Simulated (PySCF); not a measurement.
# C6H6BrN: geometry, NMR shifts, spin-spin couplings and electronic excitations

Aim: predict the NMR shifts, spin-spin couplings and electronic excitations of C6H6BrN (`Nc1ccc(Br)cc1`).

Computed with PySCF 2.14.0, with density-fitted response routines of our own, on a single molecule in the gas phase. Atoms count from 0, in the outputs and in this text.

### 1 The starting structure

14 atoms, charge 0, multiplicity 1; geometry from: GFN2-xTB.

Bonds of the start (Å): N0–C1 1.37, C1–C2 1.40, C2–C3 1.38, C3–C4 1.38, C4–Br5 1.91, C4–C6 1.38, C6–C7 1.38, C7–C1 1.40, N0–H8 1.01, N0–H9 1.01, C2–H10 1.08, C3–H11 1.08, C6–H12 1.08, C7–H13 1.08.

### 2 Geometry optimisation at PBE0-D3(BJ)/def2-SVP

Job settings and geometry (Å):

```
{"job": {"xc": "PBE0", "basis": "def2-SVP", "d3": "d3bj", "grid": 1, "kind": "geom"}, "charge": 0, "multiplicity": 1}
N     -2.330023     0.248803     0.134553
C     -0.966124     0.110270     0.040045
C     -0.404138    -1.062883    -0.470023
C      0.964390    -1.234804    -0.501103
C      1.786559    -0.229695    -0.021262
Br     3.680814    -0.461739    -0.065334
C      1.254909     0.942403     0.488578
C     -0.114227     1.109736     0.517072
H     -2.894078    -0.356152    -0.438414
H     -2.689449     1.180068     0.260219
H     -1.052174    -1.843054    -0.841678
H      1.391368    -2.143419    -0.897365
H      1.907198     1.718405     0.858619
H     -0.535702     2.021588     0.913928
```

**Question.** This job is followed by: GIAO PBE0/pcSseg-1 NMR shielding, non-relativistic, gas phase; B3LYP/pcJ-1 Br:pcSseg-1 indirect spin-spin coupling, non-relativistic, gas phase; TDDFT PBE0/def2-SVPD, vertical, gas phase, core orbitals frozen in the response; GIAO wB97X-D/pcSseg-1 NMR shielding, non-relativistic, gas phase. What will the session give for the following? point group; rotational constants (main isotopes); 13C shifts against TMS (PBE0/pcSseg-1, means over atoms taken as alike); 1H shifts against TMS (PBE0/pcSseg-1, means over atoms taken as alike); 15N shifts against NH3 (PBE0/pcSseg-1); 79Br shifts against HBr (PBE0/pcSseg-1); largest coupling of the table (B3LYP/pcSseg-1+pcJ-1); lowest singlet (PBE0/def2-SVPD); brightest single state of those computed; lowest triplet; vertical ionisation energy (ΔSCF); range of the shift of Br5.

The runs gave:

```
                                                               quantity                           value
                                                            point group                              Cs
                                   rotational constants (main isotopes)            5.61, 0.64, 0.57 GHz
13C shifts against TMS (PBE0/pcSseg-1, means over atoms taken as alike)  150.1, 138.9, 127.0, 117.6 ppm
 1H shifts against TMS (PBE0/pcSseg-1, means over atoms taken as alike)            7.26, 6.47, 3.07 ppm
                                 15N shifts against NH3 (PBE0/pcSseg-1)                        75.6 ppm
                                79Br shifts against HBr (PBE0/pcSseg-1)                         509 ppm
                               measured, and computed on the same scale           C4 δ 110.4, 127.0 ppm
                   largest coupling of the table (B3LYP/pcSseg-1+pcJ-1)        1J(C,H) C3–H11, 171.6 Hz
                                        lowest singlet (PBE0/def2-SVPD)     4.54 eV (273 nm), f = 0.029
                               brightest single state of those computed     state 3, 5.31 eV, f = 0.289
                                                         lowest triplet                         3.68 eV
                                      vertical ionisation energy (ΔSCF)                         7.75 eV
                                              range of the shift of Br5                  489 to 509 ppm
```

The optimisation took 4 steps and gained 0.034 eV; among the close pairs (by a distance rule), C4–Br5 changed most, from 1.909 to 1.889 Å. C4 stands next to heavy halogen, whose spin-orbit shielding this run leaves out, so the computed shift lies too far downfield, most of all for carbon beside Br or I. At PBE0/pcSseg-1: The largest span, 1339 ppm, is at Br5, where the paramagnetic term is -1045 ppm. The one measured 13C shift is missed by +16.6 ppm (computed less measured, unscaled). Vibration, temperature and solvent are missing from the calculation, and it holds one conformer, so part of the miss against the measured shifts is not the functional's. Beside Br or I the missing spin-orbit coupling can be the larger part. Of the pairs tabulated at B3LYP/pcSseg-1+pcJ-1, C3–H11 (mean over like pairs) couples most strongly (171.6 Hz; Fermi contact 170.4 Hz). The lowest singlet, at 4.54 eV, is HOMO→LUMO 0.92 and is weak; of the 10 states computed, the strongest absorption comes from state 3 at 5.31 eV. The lowest triplet lies 0.85 eV below the lowest singlet (triplets in Tamm-Dancoff, singlets in full TDDFT). The orbital energy would give 6.03 eV for ionisation, ΔSCF gives 7.75 eV. In ppm, Br5 moves most: its shift spreads over 19 ppm, from 489 (wB97X-D/pcSseg-1) to 509 (PBE0/pcSseg-1). Part of that comes from the computed reference. Spin-orbit coupling is left out, which matters for shieldings and couplings at and beside the heavy atoms.

**Sources of the measured values.**

Viesser, Ducati, Tormena, Autschbach, PCCP 2018 (ESI) reports, for a solution: 13C shift of C4 in CDCl3 against TMS 110.42 ppm.

Run times: 5 timed runs behind this (inputs of 14 atoms) needed 26 to 93 s of wall time each (median 61 s), on one thread (processor not recorded). For example: PBE0/pcSseg-1 NMR shielding, 26 s; wB97X-D/pcSseg-1 NMR shielding, 34 s; PBE0-D3(BJ)/def2-SVP geometry optimisation, 61 s; TDDFT PBE0/def2-SVPD, 90 s. Each time covers all that its run computed.
